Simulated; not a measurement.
The system is BiTe.

```
CELL_PARAMETERS angstrom
2.42271 1.39875 3.31729
-2.42271 1.39875 3.31729
0.00000 -2.79750 3.31729
ATOMIC_POSITIONS crystal
Bi 0.50000 0.50000 0.50000
Te 0.00000 0.00000 0.00000
```

The cell comes from a database or a generator and needn't be the stable form of this composition.

- Program: an electronic-structure code
- Task: relaxation of cell and atoms
- Functional: RPBE
- Dispersion: D3(BJ)
- Potentials or basis: built-in PAW
- Cutoff: 420 eV (not typed: the program's choice for these potentials)
- k mesh: 7 × 7 × 7
- Occupations: fermi-dirac, width 0.05 eV
- Spin: no spin polarisation

At the start: volume 33.72 Å³/atom.

Task: Where does the relaxation end?

Result: It ends after 13 steps and the volume is 21.81 Å³/atom (-35.3 %); space group Pm-3m (No. 221, to 0.05 Å).

The path:
| step | energy change (eV) | largest force (eV/Å) | volume (Å³) |
| --- | --- | --- | --- |
| 1 | 0.0000 | 0.0000 | 67.45 |
| 2 | -0.6991 | 0.0000 | 58.18 |
| 3 | -0.9442 | 0.0000 | 52.41 |
| 4 | -1.0663 | 0.0000 | 50.25 |
| 5 | -1.2044 | 0.0000 | 48.66 |
| 6 | -1.3775 | 0.0000 | 47.07 |
| 7 | -1.5705 | 0.0000 | 45.35 |
| 8 | -1.7241 | 0.0000 | 43.19 |
| 9 | -1.8297 | 0.0000 | 42.68 |
| 10 | -1.8394 | 0.0000 | 43.77 |
| 11 | -1.8406 | 0.0000 | 43.64 |
| 12 | -1.8407 | 0.0000 | 43.61 |
| 13 | -1.8391 | 0.0000 | 43.61 |

Final structure:
```
Bi Te
1.0
     2.48891    1.43697    2.03244
    -2.48891    1.43697    2.03244
     0.00000   -2.87395    2.03244
Bi Te
1 1
Direct
  0.50000 0.50000 0.50000
  0.00000 0.00000 0.00000
```

Caveat: the volume moved by over 15 %; the plane-wave basis is chosen anew once the cell has moved, so the energies of steps on either side of that aren't comparable; pairwise dispersion overbinds metals, which lowers pressure and volume; the PAW data sets come from PBE, with cores solved anew for the run's functional, which leaves a small shift of forces and pressure.

The RPBE+D3(BJ) cell relaxation behind this (2 atoms in its input) took 55 s on 2 threads of Intel Xeon at 2.5 GHz (Skylake/Cascade Lake), with a peak memory of 0.41 GiB. The command was `dft run input.yaml --threads 2 --pin off --max-ram 5632MiB --backend cpu --events-out ev --progress --plain --runs-dir out`. The host was shared with other jobs. The program was a development build.
